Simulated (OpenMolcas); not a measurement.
# Mn²⁺ among point charges: CASSCF and CASPT2 levels and susceptibility, part 2 of 2

Aim: the splitting of the states of Mn²⁺ in the field of 2 point charges, its lowest levels with spin-orbit coupling and its magnetic susceptibility.

OpenMolcas 26.06; ANO-RCC-VDZP, DKH2, active space 5 electrons in 5 orbitals (3d), orbitals: per spin and parity. Surroundings: 2 point charges of -1 e arranged as a linear pair (D∞h), 1.85 Å from the ion.

## 7. CASPT2: IPEA 0.25, imaginary shift 0.1 (closed shells correlated: 3s 3p)

Input file a.inp:

```
>>> COPY JOB001 $Project.JobIph
&CASPT2
Multistate=1 1
Frozen=2 3
IPEA=0.25
Imaginary=0.1
MaxIter=60
WThr=0.0 0.3 0.05
PrWF=0.5
NoMix
>>> COPY JOB002 $Project.JobIph
&CASPT2
Multistate=24 1 2 3 4 5 6 7 8 9 10 11 12 13 14 15 16 17 18 19 20 21 22
23 24
NoMult
Frozen=2 3
IPEA=0.25
Imaginary=0.1
MaxIter=60
WThr=0.0 0.3 0.05
PrWF=0.5
NoMix
>>> COPY JOB003 $Project.JobIph
&CASPT2
Multistate=75 1 2 3 4 5 6 7 8 9 10 11 12 13 14 15 16 17 18 19 20 21 22
23 24 25 26 27 28 29 30 31 32 33 34 35 36 37 38 39 40 41 42 43 44 45 46
47 48 49 50 51 52 53 54 55 56 57 58 59 60 61 62 63 64 65 66 67 68 69 70
71 72 73 74 75
NoMult
Frozen=2 3
IPEA=0.25
Imaginary=0.1
MaxIter=60
WThr=0.0 0.3 0.05
PrWF=0.5
NoMix
```

Launch:

```
OMP_NUM_THREADS=1 MOLCAS_MEM=1689 MOLCAS_PROJECT=a pymolcas a.inp > a.log
```

Log:

```text
Orbital specifications:
      -----------------------

      Symmetry species                           1   2
                                                ag  au
      Frozen orbitals                            2   3
      Inactive orbitals                          1   3
      Active orbitals                            5   0
      Secondary orbitals                         7  13
      Deleted orbitals                           0   0
      Number of basis functions                 15  19
Type of calculation                        SS-CASPT2
      Fock operator                              state-specific
      IPEA shift                                 0.25
      Real shift                                 0.00
      Imaginary shift                            0.10
      The input orbitals will be transformed to quasi-canonical
Reference energy:       -1157.7553428750
      E2 (Non-variational):      -0.3077294820
      Shift correction:          -0.0001754331
      E2 (Variational):          -0.3079049150
      Total energy:           -1158.0632477901
      Residual norm:              0.0000006305
      Reference weight:           0.94586
      Contributions to the CASPT2 correlation energy
      Active & Virtual Only:         -0.0679573911
      One Inactive Excited:          -0.1513508468
      Two Inactive Excited:          -0.0884212441
::    CASPT2 Root  1     Total energy:  -1158.06324779
Orbital specifications:
      -----------------------

      Symmetry species                           1   2
                                                ag  au
      Frozen orbitals                            2   3
      Inactive orbitals                          1   3
      Active orbitals                            5   0
      Secondary orbitals                         7  13
      Deleted orbitals                           0   0
      Number of basis functions                 15  19
Type of calculation                        SS-CASPT2
      Fock operator                              state-specific
      IPEA shift                                 0.25
      Real shift                                 0.00
      Imaginary shift                            0.10
      The input orbitals will be transformed to quasi-canonical
Reference energy:       -1157.6195753156
      E2 (Non-variational):      -0.3214762826
      Shift correction:          -0.0001658538
      E2 (Variational):          -0.3216421364
      Total energy:           -1157.9412174521
      Residual norm:              0.0000000632
      Reference weight:           0.94317
      Contributions to the CASPT2 correlation energy
      Active & Virtual Only:         -0.0742583662
      One Inactive Excited:          -0.1582333015
      Two Inactive Excited:          -0.0889846150
Reference energy:       -1157.6195753156
      E2 (Non-variational):      -0.3214807366
      Shift correction:          -0.0001660887
      E2 (Variational):          -0.3216468253
      Total energy:           -1157.9412221409
      Residual norm:              0.0000000640
      Reference weight:           0.94316
      Contributions to the CASPT2 correlation energy
      Active & Virtual Only:         -0.0742544869
      One Inactive Excited:          -0.1582416475
      Two Inactive Excited:          -0.0889846021
::    CASPT2 Root  1     Total energy:  -1157.94121745
::    CASPT2 Root  2     Total energy:  -1157.94122214
::    CASPT2 Root  3     Total energy:  -1157.94217822
::    CASPT2 Root  4     Total energy:  -1157.94217821
::    CASPT2 Root  5     Total energy:  -1157.93398668
::    CASPT2 Root  6     Total energy:  -1157.93398667
::    CASPT2 Root  7     Total energy:  -1157.93570788
::    CASPT2 Root  8     Total energy:  -1157.93570789
::    CASPT2 Root  9     Total energy:  -1157.93169095
::    CASPT2 Root 10     Total energy:  -1157.93722833
::    CASPT2 Root 11     Total energy:  -1157.93722834
::    CASPT2 Root 12     Total energy:  -1157.92444840
::    CASPT2 Root 13     Total energy:  -1157.91384891
::    CASPT2 Root 14     Total energy:  -1157.91384879
::    CASPT2 Root 15     Total energy:  -1157.90826101
::    CASPT2 Root 16     Total energy:  -1157.89459297
::    CASPT2 Root 17     Total energy:  -1157.89459297
::    CASPT2 Root 18     Total energy:  -1157.84935841
::    CASPT2 Root 19     Total energy:  -1157.84174539
::    CASPT2 Root 20     Total energy:  -1157.84174539
::    CASPT2 Root 21     Total energy:  -1157.84100177
::    CASPT2 Root 22     Total energy:  -1157.84100176
::    CASPT2 Root 23     Total energy:  -1157.82800492
::    CASPT2 Root 24     Total energy:  -1157.82799543
Orbital specifications:
      -----------------------

      Symmetry species                           1   2
                                                ag  au
      Frozen orbitals                            2   3
      Inactive orbitals                          1   3
      Active orbitals                            5   0
      Secondary orbitals                         7  13
      Deleted orbitals                           0   0
      Number of basis functions                 15  19
Type of calculation                        SS-CASPT2
      Fock operator                              state-specific
      IPEA shift                                 0.25
      Real shift                                 0.00
      Imaginary shift                            0.10
      The input orbitals will be transformed to quasi-canonical
Reference energy:       -1157.5548056169
      E2 (Non-variational):      -0.3237071920
      Shift correction:          -0.0002159023
      E2 (Variational):          -0.3239230943
      Total energy:           -1157.8787287112
      Residual norm:              0.0000000502
      Reference weight:           0.94103
      Contributions to the CASPT2 correlation energy
      Active & Virtual Only:         -0.0732751695
      One Inactive Excited:          -0.1670085354
      Two Inactive Excited:          -0.0834234872
Reference energy:       -1157.5548056169
      E2 (Non-variational):      -0.3237353727
      Shift correction:          -0.0002142210
      E2 (Variational):          -0.3239495937
      Total energy:           -1157.8787552106
      Residual norm:              0.0000000480
      Reference weight:           0.94104
      Contributions to the CASPT2 correlation energy
      Active & Virtual Only:         -0.0732986849
      One Inactive Excited:          -0.1670254954
      Two Inactive Excited:          -0.0834111924
::    CASPT2 Root  1     Total energy:  -1157.87872871
::    CASPT2 Root  2     Total energy:  -1157.87875521
::    CASPT2 Root  3     Total energy:  -1157.87866955
::    CASPT2 Root  4     Total energy:  -1157.87900197
::    CASPT2 Root  5     Total energy:  -1157.87900197
::    CASPT2 Root  6     Total energy:  -1157.87542350
::    CASPT2 Root  7     Total energy:  -1157.87542353
::    CASPT2 Root  8     Total energy:  -1157.87816562
::    CASPT2 Root  9     Total energy:  -1157.87806423
::    CASPT2 Root 10     Total energy:  -1157.87760639
::    CASPT2 Root 11     Total energy:  -1157.87760728
::    CASPT2 Root 12     Total energy:  -1157.87606414
::    CASPT2 Root 13     Total energy:  -1157.87606414
::    CASPT2 Root 14     Total energy:  -1157.86746725
::    CASPT2 Root 15     Total energy:  -1157.86746725
::    CASPT2 Root 16     Total energy:  -1157.87009807
::    CASPT2 Root 17     Total energy:  -1157.87005578
::    CASPT2 Root 18     Total energy:  -1157.86741114
::    CASPT2 Root 19     Total energy:  -1157.86522977
::    CASPT2 Root 20     Total energy:  -1157.86522953
::    CASPT2 Root 21     Total energy:  -1157.86436047
::    CASPT2 Root 22     Total energy:  -1157.86016662
::    CASPT2 Root 23     Total energy:  -1157.86016662
::    CASPT2 Root 24     Total energy:  -1157.85321600
::    CASPT2 Root 25     Total energy:  -1157.85321255
::    CASPT2 Root 26     Total energy:  -1157.85495632
::    CASPT2 Root 27     Total energy:  -1157.85495627
::    CASPT2 Root 28     Total energy:  -1157.85868865
::    CASPT2 Root 29     Total energy:  -1157.85868215
::    CASPT2 Root 30     Total energy:  -1157.85019220
```

Time for this run: 8.4 s (1 thread of Intel Xeon Platinum 8375C at 2.90GHz (Ice Lake), shared host).

SS-CASPT2: lowest energy less the reference's lowest, -0.3079 hartree; reference weights 0.929 to 0.946.

Spin-free states, with their symmetry labels:

```csv
state,degeneracy,E (cm-1),free-ion L (%)
6Sigma,1,0,S (100)
4Phi,2,26572,G (94)
4Delta,2,26782,G (86)
4Pi,2,27658,P (60)
4Gamma,2,27992,G (100)
4Pi,2,28370,G (96)
4Sigma,1,28873,G (100)
4Sigma,1,30463,P (100)
4Delta,2,32789,D (82)
4Sigma,1,34016,D (100)
4Pi,2,37015,D (57)
2Pi,2,40437,I (97)
2Gamma,2,40494,I (90)
2Sigma,1,40510,I (97)
2Delta,2,40632,I (97)
2Phi,2,40743,I (95)
2I,2,41082,I (100)
2H,2,41223,I (93)
2Delta,2,42396,D (56)
2Pi,2,42969,D (60)
2Sigma,1,42981,F (86)
2Phi,2,43460,F (96)
2Sigma,1,43651,D (97)
2Pi,2,44571,H (38)
```

With spin-orbit coupling:

```json
{"E (cm-1)": "0", "Degeneracy": "2", "2S+1": "6", "g": "0.00 0.00 10.01"}
{"E (cm-1)": "0", "Degeneracy": "2", "2S+1": "6", "g": "0.00 0.00 6.01"}
{"E (cm-1)": "1", "Degeneracy": "2", "2S+1": "6", "g": "2.00 6.01 6.01"}
{"E (cm-1)": "26500", "Degeneracy": "2", "2S+1": "4", "g": "0.00 0.00 8.50"}
{"E (cm-1)": "26500", "Degeneracy": "2", "2S+1": "4", "g": "0.00 0.00 12.00"}
{"E (cm-1)": "26530", "Degeneracy": "2", "2S+1": "4", "g": "0.00 0.00 4.54"}
{"E (cm-1)": "26600", "Degeneracy": "2", "2S+1": "4", "g": "0.00 0.00 0.32"}
{"E (cm-1)": "26680", "Degeneracy": "2", "2S+1": "4", "g": "0.00 0.00 9.50"}
{"E (cm-1)": "26750", "Degeneracy": "2", "2S+1": "4", "g": "0.00 0.00 5.59"}
{"E (cm-1)": "26830", "Degeneracy": "2", "2S+1": "4", "g": "0.00 0.00 1.77"}
{"E (cm-1)": "26910", "Degeneracy": "2", "2S+1": "4", "g": "0.00 0.00 1.96"}
{"E (cm-1)": "27310", "Degeneracy": "2", "2S+1": "4", "g": "0.00 0.00 7.87"}
{"E (cm-1)": "27540", "Degeneracy": "2", "2S+1": "4", "g": "0.00 0.00 3.90"}
{"E (cm-1)": "27770", "Degeneracy": "2", "2S+1": "4", "g": "0.03 0.18 0.18"}
{"E (cm-1)": "27980", "Degeneracy": "2", "2S+1": "4", "g": "0.00 0.00 2.00"}
{"E (cm-1)": "27990", "Degeneracy": "2", "2S+1": "4", "g": "0.00 0.00 14.01"}
{"E (cm-1)": "28000", "Degeneracy": "2", "2S+1": "4", "g": "0.00 0.00 6.01"}
{"E (cm-1)": "28000", "Degeneracy": "2", "2S+1": "4", "g": "0.00 0.00 10.01"}
{"E (cm-1)": "28020", "Degeneracy": "2", "2S+1": "4", "g": "0.38 0.38 3.98"}
{"E (cm-1)": "28300", "Degeneracy": "2", "2S+1": "4", "g": "0.00 0.00 8.00"}
{"E (cm-1)": "28340", "Degeneracy": "2", "2S+1": "4", "g": "0.00 0.00 4.00"}
{"E (cm-1)": "28390", "Degeneracy": "2", "2S+1": "4", "g": "0.07 1.24 1.24"}
{"E (cm-1)": "28440", "Degeneracy": "2", "2S+1": "4", "g": "0.93 0.93 3.93"}
{"E (cm-1)": "28870", "Degeneracy": "2", "2S+1": "4", "g": "2.00 3.67 3.67"}
```

Powder χT (cm³ K/mol): 4.38 at 2 K, 4.38 at 5 K, 4.39 at 10 K, 4.39 at 20 K, 4.39 at 50 K, 4.39 at 100 K, 4.39 at 150 K, 4.39 at 200 K, 4.39 at 250 K, 4.39 at 300 K.

## 8. The methods side by side

A. CASSCF
B. SS-CASPT2, IPEA 0.25, imaginary shift 0.1 (closed shells correlated: 3s 3p)

```csv
method,ground state,first gap with spin-orbit (cm-1),χT at 300 K
A,6Sigma,0.4,4.39
B,6Sigma,0.4,4.39
```

## 9. Results

The summary covers parts 1 to 2.

```
                 quantity                                                                        value
                   method  SS-CASPT2, IPEA 0.25, imaginary shift 0.1 (closed shells correlated: 3s 3p)
   spin-free ground state                                           6Sigma, 1-fold in its orbital part
             lowest level                                                2-fold, g = 0.00, 0.00, 10.01
               next level                                                                     0.4 cm⁻¹
              χT at 300 K                                                               4.39 cm³ K/mol
effective moment at 300 K                                                                      5.92 μB
```

Cost by method:

```csv
method,time of its own steps,time with the reference
A. CASSCF,37 s,37 s
"B. SS-CASPT2, IPEA 0.25, imaginary shift 0.1, +3s 3p",8.4 s,45 s
```

Times are of one thread on a shared host.

In words: The spin-free ground state (6Sigma) comes to 100 % from free-ion S terms and keeps the highest spin of the shell. χT at 300 K is 4.39, against 4.39 cm³ K/mol for the spin alone, as a half-filled shell (L = 0) has no orbital moment. An active space of the d shell alone favours high spin; real ions in strong fields can be low spin. CASPT2 does not keep the components of a term degenerate, and the means are used. The field of point charges can differ much from that of real complexes. With metal d orbitals alone active, the gaps between spin states are rough; where two lie within a few thousand cm-1, their order is open. This is an electrostatic model: the charges have no orbitals.
